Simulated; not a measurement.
# K2CaC2O6 (Butschliite): field gradients as cell or settings change

Starting from relaxed positions, K2CaC2O6 (Butschliite) is deformed in several ways, and the gradients at the nuclei are followed. The cell is an entry of the Crystallography Open Database (COD).

Computed with an electronic-structure code (DFT, PBE, plane-wave PAW, default files, scalar-relativistic, unless a step's input says otherwise).

2 further runs of the same task are left out: 2 set aside as unsound or not needed.

### 1 The starting structure

Symmetry: R-3m, No. 166, trigonal system. The conventional cell has a = 5.382 Å, b = 5.382 Å, c = 18.156 Å, α = 90.00°, β = 90.00°, γ = 120.00°. K (site symmetry 3m) is surrounded by 9 O at 2.82 to 2.98 Å and 3 C at 3.22 Å. Around Ca (site symmetry -3m) lie 6 O at 2.32 Å. Around C (site symmetry 3m) lie 3 O at 1.28 Å. O (site symmetry m) is surrounded by 1 C at 1.28 Å.

Structure file:

```cif
data_structure
_symmetry_space_group_name_H-M 'R-3m:H'
_symmetry_Int_Tables_number 166
_cell_length_a 5.3822
_cell_length_b 5.3822
_cell_length_c 18.1560
_cell_angle_alpha 90.000
_cell_angle_beta 90.000
_cell_angle_gamma 120.000
_cell_volume 455.48
loop_
_atom_site_label
_atom_site_type_symbol
_atom_site_symmetry_multiplicity
_atom_site_Wyckoff_symbol
_atom_site_fract_x
_atom_site_fract_y
_atom_site_fract_z
_atom_site_occupancy
K1 K 6 c 0.00000 0.00000 0.20927 1
Ca1 Ca 3 a 0.00000 0.00000 0.00000 1
C1 C 6 c 0.33333 0.66667 0.25498 1
O1 O 18 h 0.47109 0.52891 0.25419 1
```

### 2 Relaxation of the positions

Input file input.yaml:

```yaml
crystal:
  lattice:
    - [2.6911, 1.5537073094, 6.052]
    - [-2.6911, 1.5537073094, 6.052]
    - [0.0, -3.1074146188, 6.052]
  atoms:
    - { symbol: K, position: [0.20927, 0.20927, 0.20927] }
    - { symbol: K, position: [0.79073, 0.79073, 0.79073] }
    - { symbol: Ca, position: [0.0, 0.0, 0.0] }
    - { symbol: C, position: [0.58831, 0.58831, 0.58831] }
    - { symbol: C, position: [0.41169, 0.41169, 0.41169] }
    - { symbol: O, position: [0.72528, 0.312, 0.72528] }
    - { symbol: O, position: [0.72528, 0.72528, 0.312] }
    - { symbol: O, position: [0.312, 0.72528, 0.72528] }
    - { symbol: O, position: [0.27472, 0.688, 0.27472] }
    - { symbol: O, position: [0.688, 0.27472, 0.27472] }
    - { symbol: O, position: [0.27472, 0.27472, 0.688] }
kpoints:
  mp_grid: { grid: [5, 5, 5] }
scf:
  occupations: { method: fermi_dirac, width: 0.02 }
hamiltonian:
  xc: pbe
  pseudopotentials: { kind: paw }
output:
  forces: true
  stress: true
  populations: true
  efg:
    quadrupole_moments_barn: { K: 0.0603, Ca: -0.0408, O: -0.02558 }
    contact_densities: true
relax:
  f_tol: 0.02
  max_steps: 60
```

The run is started by

```console
> dft run input.yaml --threads 1 --pin off --max-ram 3072MiB --backend cpu --events-out ev --progress --plain --runs-dir out
```

The program printed:

```text
Warning: output.stress: scf.convergence.dr2_threshold = 1e-7 eV (the SCF's general default) is looser than the 1.1e-9 eV advised for a printed stress (1e-10 eV for each atom of the cell: 11). What an SCF threshold leaves in a stress goes as its square root, and in the free energy as the threshold itself, and one threshold admits the most on a small cell: of the crystals measured, under no hybrid functional and no lock of the moments, on runs that ended without the residual-converged pass, on stresses that held no estimate of that error, the worst erred by over 100 MPa in a component at 1e-7 eV an atom and by under 5 at 1e-10. Every solve of this run answers to scf.convergence.dr2_threshold, and the tensor of one is reported: a single SCF on the reported geometry and on this run's grids (its basis.xc_grid and basis.ecutrho_ratio typed), with scf.convergence.dr2_threshold at 1.1e-9 eV or tighter, prints it and tightens no other solve. Else set scf.convergence.dr2_threshold to 1.1e-9 eV or tighter. The threshold is an SCF's pass mark: one that does not reach it within its budget of iterations ends unconverged, or closes short of it on a stop that the run arms, and scf.convergence.dr2_threshold's page says what that costs each kind of run
Warning: RAYON_NUM_THREADS=1 ignored (pool sized by the plan → 1); use --threads N
Engine: dft, x86_64-unknown-linux-gnu
Pseudopotentials: kind: paw
Pseudopotential: K, paw, valence charge 9, recommended cutoff 420 eV (normal), K.paw
Pseudopotential: Ca, paw, valence charge 10, recommended cutoff 420 eV (normal), Ca.paw
Pseudopotential: C, paw, valence charge 4, recommended cutoff 420 eV (normal), C.paw
Pseudopotential: O, paw, valence charge 6, recommended cutoff 420 eV (normal), O.paw
Functional definition: PBE
  parameter kappa = 0.804
  parameter beta = 0.06672455060314922
  exchange = pbe_x(kappa = kappa, mu = beta*pi^2/3)
  correlation = pbe_c(beta = beta)
Crystal: 11 atoms, lattice volume = 151.827 Å³
Basis set: ecut = 420 eV, 2979 PW (Γ), exchange–correlation on 96×96×96 points (8 copies of the dense FFT grid, shifted against one another)
Bands: 47, of which v1, the nominal top of the filled ones, is band 36 counted from 1 (35 counted from 0)
Symmetry: 12 space group operations
Space group: R-3m (ITA 166), of the structure as read, at distance tolerance 5.3e-5 Å
k-points: 19 of 125
Non-local potential: K, projectors of the file, l = 0: 3, l = 1: 2, l = 2: 2
Non-local potential: Ca, projectors of the file, l = 0: 3, l = 1: 2, l = 2: 2
Non-local potential: C, projectors of the file, l = 0: 2, l = 1: 2, l = 2: 1
Non-local potential: O, projectors of the file, l = 0: 2, l = 1: 2, l = 2: 1
PAW form: soft (Blöchl's): semilocal exchange-correlation on the pseudo side does not see the compensation charge
PAW one-centre angular grid: K, 110 points (default); XC on 64 Gauss nodes
PAW one-centre angular grid: Ca, 110 points (default); XC on 64 Gauss nodes
PAW one-centre angular grid: C, 110 points (default); XC on 64 Gauss nodes
PAW one-centre angular grid: O, 110 points (default); XC on 64 Gauss nodes
Initial density: superposition of atomic densities (neutral atoms: chi_scale 0, normalization atom), corrected by the library's trained network
Initial wavefunctions: pseudopotential atomic-orbital guess
Functional: x = pbe(κ = 0.804, μ = 0.2195149727645171), c = pbe(β = 0.06672455060314922)
SCF iter   1: F=—  HF=-8806.276502 eV  |F-HF|=—  |Δ(HF+E_count)|=         —  Δρ=1.05e-3  dr2=2.75e-4  ethr=1.77e-3  ⟨swp⟩=8.4  Hψ=4263  notcnv=0  defer=6
preconditioner: auto → Resta (q_TF=auto, 2.409 Å⁻¹)  ε∞=3.2  [insulator: Δε(μ)=4.522 eV  Ē_g=16.593 eV  σ=0.020 eV  W_gap=1.00  n_scr=34 (ndim 8)  ℏωp=24.5 eV  f_vac=0.064  D(μ)=0.00/eV (n_scr^D=0)  ε∞_Penn≈3.2]
SCF iter   2: F=—  HF=-8806.280076 eV  |F-HF|=—  |Δ(HF+E_count)|=   3.57e-3  Δρ=5.53e-4  dr2=8.02e-5  ethr=3.81e-7  ⟨swp⟩=3.1  Hψ=2378  notcnv=0  defer=86
SCF iter   3: F=—  HF=-8806.281003 eV  |F-HF|=—  |Δ(HF+E_count)|=   9.27e-4  Δρ=1.60e-4  dr2=1.30e-5  ethr=1.11e-7  ⟨swp⟩=2.0  Hψ=1430  notcnv=0  defer=86
iter 4 did not close the SCF: its close was put off for the readings that it lacked (scf_convergence_deferred on its scf_iter line)
SCF iter   4: F=-8806.281077 eV  HF=-8806.281075 eV  |F-HF|=1.20e-6  |Δ(HF+E_count)|=   7.19e-5  Δρ=4.34e-5  dr2=1.32e-6  ethr=1.80e-8  ⟨swp⟩=2.0  Hψ=1430  notcnv=0  defer=86
iter 5 did not close the SCF: its close was put off for the readings that it lacked (scf_convergence_deferred on its scf_iter line)
SCF iter   5: F=-8806.281077 eV  HF=-8806.281077 eV  |F-HF|=4.80e-7  |Δ(HF+E_count)|=   1.07e-6  Δρ=2.09e-5  dr2=2.77e-7  ethr=1.83e-9  ⟨swp⟩=2.0  Hψ=1430  notcnv=0  defer=86
SCF iter   6: F=-8806.281077 eV  HF=-8806.281077 eV  |F-HF|=1.00e-8  |Δ(HF+E_count)|=   5.35e-7  Δρ=2.01e-6  dr2=5.67e-9  ethr=3.84e-10  ⟨swp⟩=1.0  Hψ=2300  notcnv=0
SCF 1 converged in 6 iterations: F = -8806.281077 eV  dr2 = 5.67e-9
relax step   1: F+E_penalty+E_count = -8806.28107705 eV  Δ(F+E_penalty+E_count) = +0.000e0 eV  max|allowed force component| = 7.806e-1 eV/Å  Δτ_max = 0.0000 Å  (6 SCF iters, dr2 threshold 1.00e-5 eV, accepted)
Initial density: handed on by an earlier stage of this run
Initial wavefunctions: those handed on with the density
iter 1 solved again at ethr=1.71e-5 eV; its pass at ethr=3.10e-3 eV (dr2=1.23e-2 eV) is discarded
SCF iter   1: F=—  HF=-8806.286060 eV  |F-HF|=—  |Δ(HF+E_count)|=         —  Δρ=5.00e-3  dr2=1.27e-2  ethr=1.71e-5  ⟨swp⟩=2.5  Hψ=3164  notcnv=0  defer=90
preconditioner: auto → Resta (q_TF=auto, 2.409 Å⁻¹)  ε∞=3.2  [insulator: Δε(μ)=4.297 eV  Ē_g=16.546 eV  σ=0.020 eV  W_gap=1.00  n_scr=34 (ndim 8)  ℏωp=24.5 eV  f_vac=0.067  D(μ)=0.00/eV (n_scr^D=0)  ε∞_Penn≈3.2]
SCF iter   2: F=—  HF=-8806.284701 eV  |F-HF|=—  |Δ(HF+E_count)|=   1.36e-3  Δρ=2.37e-3  dr2=2.47e-3  ethr=1.71e-5  ⟨swp⟩=2.0  Hψ=1192  notcnv=0  defer=90
SCF iter   3: F=—  HF=-8806.284968 eV  |F-HF|=—  |Δ(HF+E_count)|=   2.67e-4  Δρ=5.91e-4  dr2=3.32e-4  ethr=3.43e-6  ⟨swp⟩=2.0  Hψ=1300  notcnv=0  defer=90
SCF iter   4: F=—  HF=-8806.284959 eV  |F-HF|=—  |Δ(HF+E_count)|=   9.15e-6  Δρ=1.61e-4  dr2=4.57e-5  ethr=4.62e-7  ⟨swp⟩=2.0  Hψ=1373  notcnv=0  defer=90
SCF iter   5: F=-8806.284961 eV  HF=-8806.284960 eV  |F-HF|=1.10e-6  |Δ(HF+E_count)|=   1.24e-6  Δρ=4.34e-5  dr2=3.33e-6  ethr=5.29e-8  ⟨swp⟩=4.0  Hψ=2631  notcnv=0
SCF 2 converged in 5 iterations: F = -8806.284961 eV  dr2 = 3.33e-6
relax step   2: F+E_penalty+E_count = -8806.28496112 eV  Δ(F+E_penalty+E_count) = -3.884e-3 eV  max|allowed force component| = 7.221e-1 eV/Å  Δτ_max = 0.0387 Å  (5 SCF iters, dr2 threshold 3.81e-5 eV, accepted)
SCF iter   1: F=—  HF=-8806.305992 eV  |F-HF|=—  |Δ(HF+E_count)|=         —  Δρ=3.36e-3  dr2=4.28e-3  ethr=1.01e-4  ⟨swp⟩=4.4  Hψ=2396  notcnv=0  defer=90
preconditioner: auto → Resta (q_TF=auto, 2.409 Å⁻¹)  ε∞=3.2  [insulator: Δε(μ)=4.506 eV  Ē_g=16.558 eV  σ=0.020 eV  W_gap=1.00  n_scr=34 (ndim 8)  ℏωp=24.5 eV  f_vac=0.064  D(μ)=0.00/eV (n_scr^D=0)  ε∞_Penn≈3.2]
SCF iter   2: F=—  HF=-8806.306193 eV  |F-HF|=—  |Δ(HF+E_count)|=   2.01e-4  Δρ=1.70e-3  dr2=1.24e-3  ethr=5.94e-6  ⟨swp⟩=1.6  Hψ=1149  notcnv=0  defer=91
SCF iter   3: F=—  HF=-8806.306286 eV  |F-HF|=—  |Δ(HF+E_count)|=   9.33e-5  Δρ=1.55e-4  dr2=4.63e-5  ethr=1.72e-6  ⟨swp⟩=2.1  Hψ=908  notcnv=0  defer=91
SCF iter   4: F=-8806.306287 eV  HF=-8806.306288 eV  |F-HF|=1.10e-6  |Δ(HF+E_count)|=   2.00e-6  Δρ=6.72e-5  dr2=6.53e-6  ethr=4.53e-8  ⟨swp⟩=4.3  Hψ=2777  notcnv=0
SCF 3 converged in 4 iterations: F = -8806.306287 eV  dr2 = 6.53e-6
relax step   3: F+E_penalty+E_count = -8806.30628709 eV  Δ(F+E_penalty+E_count) = -2.133e-2 eV  max|allowed force component| = 1.101e-1 eV/Å  Δτ_max = 0.0305 Å  (4 SCF iters, dr2 threshold 3.26e-5 eV, accepted)
SCF iter   1: F=—  HF=-8806.307217 eV  |F-HF|=—  |Δ(HF+E_count)|=         —  Δρ=5.03e-4  dr2=1.75e-4  ethr=7.94e-7  ⟨swp⟩=3.2  Hψ=2285  notcnv=0  defer=92
preconditioner: auto → Resta (q_TF=auto, 2.409 Å⁻¹)  ε∞=3.2  [insulator: Δε(μ)=4.528 eV  Ē_g=16.555 eV  σ=0.020 eV  W_gap=1.00  n_scr=34 (ndim 8)  ℏωp=24.5 eV  f_vac=0.064  D(μ)=0.00/eV (n_scr^D=0)  ε∞_Penn≈3.2]
SCF iter   2: F=—  HF=-8806.307185 eV  |F-HF|=—  |Δ(HF+E_count)|=   3.20e-5  Δρ=2.20e-4  dr2=2.78e-5  ethr=2.43e-7  ⟨swp⟩=2.0  Hψ=1294  notcnv=0  defer=92
SCF iter   3: F=—  HF=-8806.307184 eV  |F-HF|=—  |Δ(HF+E_count)|=   3.48e-7  Δρ=6.84e-5  dr2=5.02e-6  ethr=3.86e-8  ⟨swp⟩=3.0  Hψ=1579  notcnv=0  defer=92
SCF iter   4: F=—  HF=-8806.307184 eV  |F-HF|=—  |Δ(HF+E_count)|=   1.24e-7  Δρ=1.99e-5  dr2=7.90e-7  ethr=6.97e-9  ⟨swp⟩=2.0  Hψ=1259  notcnv=0  defer=92
SCF iter   5: F=-8806.307184 eV  HF=-8806.307184 eV  |F-HF|=2.89e-8  |Δ(HF+E_count)|=   8.09e-8  Δρ=6.54e-6  dr2=5.23e-8  ethr=1.05e-9  ⟨swp⟩=4.0  Hψ=2685  notcnv=0
SCF 4 converged in 5 iterations: F = -8806.307184 eV  dr2 = 5.23e-8
relax step   4: F+E_penalty+E_count = -8806.30718438 eV  Δ(F+E_penalty+E_count) = -8.973e-4 eV  max|allowed force component| = 2.315e-2 eV/Å  Δτ_max = 0.0028 Å  (5 SCF iters, dr2 threshold 7.57e-7 eV, accepted)
SCF iter   1: F=—  HF=-8806.307190 eV  |F-HF|=—  |Δ(HF+E_count)|=         —  Δρ=4.82e-4  dr2=9.51e-5  ethr=7.08e-6  ⟨swp⟩=2.0  Hψ=1941  notcnv=0  defer=92
preconditioner: auto → Resta (q_TF=auto, 2.409 Å⁻¹)  ε∞=3.2  [insulator: Δε(μ)=4.524 eV  Ē_g=16.554 eV  σ=0.020 eV  W_gap=1.00  n_scr=34 (ndim 8)  ℏωp=24.5 eV  f_vac=0.064  D(μ)=0.00/eV (n_scr^D=0)  ε∞_Penn≈3.2]
SCF iter   2: F=—  HF=-8806.307310 eV  |F-HF|=—  |Δ(HF+E_count)|=   1.20e-4  Δρ=2.36e-4  dr2=2.25e-5  ethr=1.32e-7  ⟨swp⟩=2.0  Hψ=1342  notcnv=0  defer=92
SCF iter   3: F=—  HF=-8806.307314 eV  |F-HF|=—  |Δ(HF+E_count)|=   3.87e-6  Δρ=4.38e-5  dr2=2.01e-6  ethr=3.13e-8  ⟨swp⟩=2.9  Hψ=1494  notcnv=0  defer=92
SCF iter   4: F=—  HF=-8806.307314 eV  |F-HF|=—  |Δ(HF+E_count)|=   9.50e-8  Δρ=1.37e-5  dr2=3.40e-7  ethr=2.79e-9  ⟨swp⟩=2.0  Hψ=1413  notcnv=0  defer=92
SCF iter   5: F=-8806.307314 eV  HF=-8806.307314 eV  |F-HF|=1.88e-8  |Δ(HF+E_count)|=   1.34e-8  Δρ=5.55e-6  dr2=5.23e-8  ethr=1.39e-10  ⟨swp⟩=4.8  Hψ=2992  notcnv=0
SCF 5 converged in 5 iterations: F = -8806.307314 eV  dr2 = 5.23e-8
relax step   5: F+E_penalty+E_count = -8806.30731426 eV  Δ(F+E_penalty+E_count) = -1.299e-4 eV  max|allowed force component| = 5.036e-3 eV/Å  Δτ_max = 0.0033 Å  (5 SCF iters, accepted)
NSCF: frozen V_eff on 19 k-points
the band table was solved once a step of the walk had ended and its energy, with any forces and stress, was formed, with the checks that follow a solve (4476 applications of the Hamiltonian). They found nothing against the state; the energy, forces and stress were not computed again (output.eigenvalues in the input reference)
SCF converged after 5 iterations
Free energy (F): -8806.307314 eV
Harris-Foulkes:  -8806.307314 eV  (|F-HF|=1.88e-8)
Internal energy: -8806.307314 eV  (E = F + TS)
E sigma→0 (E₀):  -8806.307314 eV
Fermi energy:    6.976118 eV
--- Per-component energies (eV) ---
  E_band       = -480.433631
  E_kinetic    = 2026.862029
  E_local      = -4532.723510  (includes V_loc(G=0)·N_el)
  E_nonlocal   = 431.634227
  E_hartree    = 1566.298414
  E_xc         = -947.569076
  E_vxc        = -1186.282341  (∫ρ·V_xc dr)
  E_paw        = -3571.215789  (= ΣΔE_a)
  E_vpaw       = -352.539509  (= ΣTr[D̂ρ^β])
  E_aug_tail   = 0.014909  (compensation charges beyond the density's cutoff)
  E_ewald      = -3779.608519
  E_smearing   = -0.000000  (= −TS)
  E_closure    = 0.000000  (closes the sum)
  Σ components = -8806.307314   (vs F -8806.307314, Δ=0.00e0)
--- Forces (eV/Å), atoms counted from 1 ---
  atom   1  K      0.00000000     0.00000000    -0.00503582
  atom   2  K      0.00000000    -0.00000000     0.00503582
  atom   3  Ca     0.00000000     0.00000000    -0.00000000
  atom   4  C      0.00000000     0.00000000    -0.00017211
  atom   5  C      0.00000000     0.00000000     0.00017211
  atom   6  O     -0.00036555     0.00021105     0.00138720
  atom   7  O      0.00000000    -0.00042210     0.00138720
  atom   8  O      0.00036555     0.00021105     0.00138720
  atom   9  O      0.00036555    -0.00021105    -0.00138720
  atom  10  O     -0.00036555    -0.00021105    -0.00138720
  atom  11  O      0.00000000     0.00042210    -0.00138720
  max |Σ_I F_I| component: 2.33e-18 eV/Å
--- Stress (GPa, compression-positive) ---
        2.172341       0.000000       0.000000
        0.000000       2.172341       0.000000
       -0.000000       0.000000       1.753700
  P = ⅓ Tr σ = 2.0328 GPa (20.328 kbar)
--- PAW observables at the nuclei: V_zz in 10²¹ V/m², potentials from the cell's mean, atoms counted from 1 ---
  atom   1  K  V_zz =    +2.200336   η = 0.0000   by run symmetry: allowed   C_q = +3.2082 MHz
            electrostatic potential = -2065.127835 V   contact ρ = 34766.864763 e/Å³
  atom   2  K  V_zz =    +2.200336   η = 0.0000   by run symmetry: allowed   C_q = +3.2082 MHz
            electrostatic potential = -2065.127835 V   contact ρ = 34766.864763 e/Å³
  atom   3  Ca V_zz =    -0.154583   η = 0.0000   by run symmetry: allowed   C_q = +0.1525 MHz
            electrostatic potential = -2213.161114 V   contact ρ = 41252.782577 e/Å³
  atom   4  C  V_zz =    +2.596304   η = 0.0000   by run symmetry: allowed
            electrostatic potential = -408.705636 V   contact ρ = 867.163183 e/Å³
  atom   5  C  V_zz =    +2.596304   η = 0.0000   by run symmetry: allowed
            electrostatic potential = -408.705636 V   contact ρ = 867.163183 e/Å³
  atom   6  O  V_zz =   +12.029810   η = 0.9831   by run symmetry: allowed   C_q = -7.4407 MHz
            electrostatic potential = -620.058116 V   contact ρ = 2156.120981 e/Å³
  atom   7  O  V_zz =   +12.029810   η = 0.9831   by run symmetry: allowed   C_q = -7.4407 MHz
            electrostatic potential = -620.058116 V   contact ρ = 2156.120981 e/Å³
  atom   8  O  V_zz =   +12.029810   η = 0.9831   by run symmetry: allowed   C_q = -7.4407 MHz
            electrostatic potential = -620.058116 V   contact ρ = 2156.120981 e/Å³
  atom   9  O  V_zz =   +12.029810   η = 0.9831   by run symmetry: allowed   C_q = -7.4407 MHz
            electrostatic potential = -620.058116 V   contact ρ = 2156.120981 e/Å³
  atom  10  O  V_zz =   +12.029810   η = 0.9831   by run symmetry: allowed   C_q = -7.4407 MHz
            electrostatic potential = -620.058116 V   contact ρ = 2156.120981 e/Å³
  atom  11  O  V_zz =   +12.029810   η = 0.9831   by run symmetry: allowed   C_q = -7.4407 MHz
            electrostatic potential = -620.058116 V   contact ρ = 2156.120981 e/Å³
--- Band table (eV; the first three rows and the last of 19) ---
  k-point 0: bands = ["-33.6321", "-23.6343", "-23.5461", "-17.0796", "-17.0638", "-15.0315", "-15.0315", "-14.6747", "-13.8844", "-13.8844", "-13.5645", "-13.5645", "-7.2876", "-7.2876", "-7.2246", "-7.1594", "-6.9925", "-6.9925", "-3.5615", "-3.0081", "-1.5745", "-1.3981", "-1.3981", "-1.2035", "-1.2035", "-0.4622", "2.4991", "2.4991", "2.7395", "2.7395", "3.0899", "3.0899", "3.2466", "3.2466", "4.5421", "4.7060", "9.2319", "9.3127", "10.0085", "11.1525", "11.1525", "11.4531", "12.7103", "12.7103", "12.9992", "12.9992", "13.2696"]
  k-point 1: bands = ["-33.6321", "-23.6259", "-23.5526", "-17.1068", "-17.0353", "-15.0352", "-14.9534", "-14.8180", "-13.9015", "-13.7677", "-13.6447", "-13.5498", "-7.2781", "-7.2737", "-7.2511", "-7.1186", "-6.9751", "-6.9683", "-3.3561", "-3.0232", "-1.5119", "-1.4069", "-1.3717", "-1.3127", "-1.1701", "-0.5276", "2.5262", "2.5421", "2.5608", "2.7614", "2.8605", "3.0337", "3.2063", "3.2256", "4.3715", "4.5553", "9.5113", "9.6739", "10.0482", "11.1367", "11.3220", "11.4938", "12.5032", "12.8142", "12.8212", "13.0803", "13.1736"]
  k-point 2: bands = ["-33.6320", "-23.6069", "-23.5685", "-17.1473", "-16.9873", "-15.0814", "-15.0413", "-14.6833", "-13.9286", "-13.9269", "-13.5421", "-13.5284", "-7.2888", "-7.2605", "-7.2521", "-7.0465", "-6.9460", "-6.9380", "-3.1121", "-2.8886", "-1.6134", "-1.4198", "-1.3334", "-1.3257", "-1.1142", "-0.6320", "2.2270", "2.4724", "2.5557", "2.6548", "2.7803", "2.9248", "3.1819", "3.2317", "4.1069", "4.3187", "9.9292", "10.0055", "10.5984", "11.0460", "11.4565", "11.5814", "12.1587", "12.6911", "12.9991", "13.0782", "13.2036"]
  k-point 18: bands = ["-33.6320", "-23.6254", "-23.5531", "-17.1105", "-17.0313", "-15.0321", "-14.9524", "-14.8208", "-13.9234", "-13.7767", "-13.6364", "-13.5305", "-7.2729", "-7.2696", "-7.2381", "-7.1156", "-6.9758", "-6.9700", "-3.2623", "-3.1152", "-1.4362", "-1.4097", "-1.2997", "-1.2625", "-1.1331", "-0.8785", "2.5032", "2.5455", "2.7284", "2.8233", "2.9021", "2.9794", "3.0101", "3.1257", "4.4355", "4.4971", "9.7245", "9.7798", "10.9172", "11.1456", "11.3648", "11.6880", "11.8597", "12.6349", "12.9551", "13.0871", "13.2903"]
--- Relaxed structure (5 steps of the walk, 5 accepted, 0 SCFs on fresh bases) ---
  F+E_penalty+E_count = -8806.30731426 eV   max|allowed force component| = 5.036e-3 eV/Å
  atoms:
    - { symbol: K, position: [0.20937390269222284, 0.20937390269222284, 0.20937390269222286] }
    - { symbol: K, position: [0.790626097307777, 0.790626097307777, 0.790626097307777] }
    - { symbol: Ca, position: [-9.057427821441884e-20, -9.057427821441884e-20, -8.105860239193714e-20] }
    - { symbol: C, position: [0.587853317528058, 0.587853317528058, 0.5878533175280581] }
    - { symbol: C, position: [0.4121466824719417, 0.4121466824719417, 0.41214668247194175] }
    - { symbol: O, position: [0.7262633133903273, 0.30938310338236036, 0.7262633133903273] }
    - { symbol: O, position: [0.7262633133903271, 0.7262633133903271, 0.30938310338236036] }
    - { symbol: O, position: [0.30938310338236036, 0.7262633133903273, 0.7262633133903273] }
    - { symbol: O, position: [0.2737366866096727, 0.6906168966176395, 0.27373668660967276] }
    - { symbol: O, position: [0.6906168966176395, 0.2737366866096727, 0.27373668660967276] }
    - { symbol: O, position: [0.27373668660967265, 0.27373668660967265, 0.6906168966176396] }
--- Löwdin populations: 11 sites ---
  site symbol       q [e]
     0      K      8.1800
     1      K      8.1800
     2     Ca      8.2540
     3      C      3.3180
     4      C      3.3180
     5      O      6.6776
     6      O      6.6776
     7      O      6.6776
     8      O      6.6776
     9      O      6.6776
    10      O      6.6776
  spilling = 0.009504 (of n_electrons = 72.000000)
```

Run time: 17 s. Hardware: 1 thread of Intel Xeon 6975P-C (Granite Rapids), shared host; peak memory 0.54 GiB.

Relaxation path:

```csv
step,energy change (eV),largest force component (eV/Å)
1,0.0000,0.781
2,-0.0039,0.722
3,-0.0252,0.110
4,-0.0261,0.023
5,-0.0262,0.005
```

Atom 11 and its like (O) moved farthest, 0.012 Å; the mean move was 0.008 Å.

The run ends with gap on the mesh 4.53 eV, largest force 0.005 eV/Å, pressure 2.0 GPa.

The printed gradients, by site:

```tsv
site	atoms	first shell	V_zz (10²¹ V/m²)	η	C_Q (MHz)
K	1, 2	9 O at 2.82–2.98 Å	2.20	0.00	3.21 (³⁹K)
Ca	3	6 O at 2.32 Å	-0.15	0.00	0.153 (⁴³Ca)
C	4, 5	3 O at 1.30 Å	2.60	0.00	–
O	6, 7, 8, 9, …	1 C at 1.30 Å; also 1 Ca at 2.32 Å, 3 K at 2.82–2.98 Å	12.03	0.98	-7.44 (¹⁷O)
```

Conventions: |V_zz| ≥ |V_yy| ≥ |V_xx|, η = (V_xx − V_yy)/V_zz, C_Q = eQV_zz/h. Nuclear quadrupole moments: year-2017 set (Pyykkö). A dash under C_Q marks elements without a common quadrupolar isotope.

Direction of the V_zz axis (Cartesian unit vector):

```csv
site,atom,x,y,z
K,1,0.00,0.00,1.00
Ca,3,0.00,0.00,1.00
C,4,0.00,0.00,1.00
```

(Continued in part 2 of 3.)
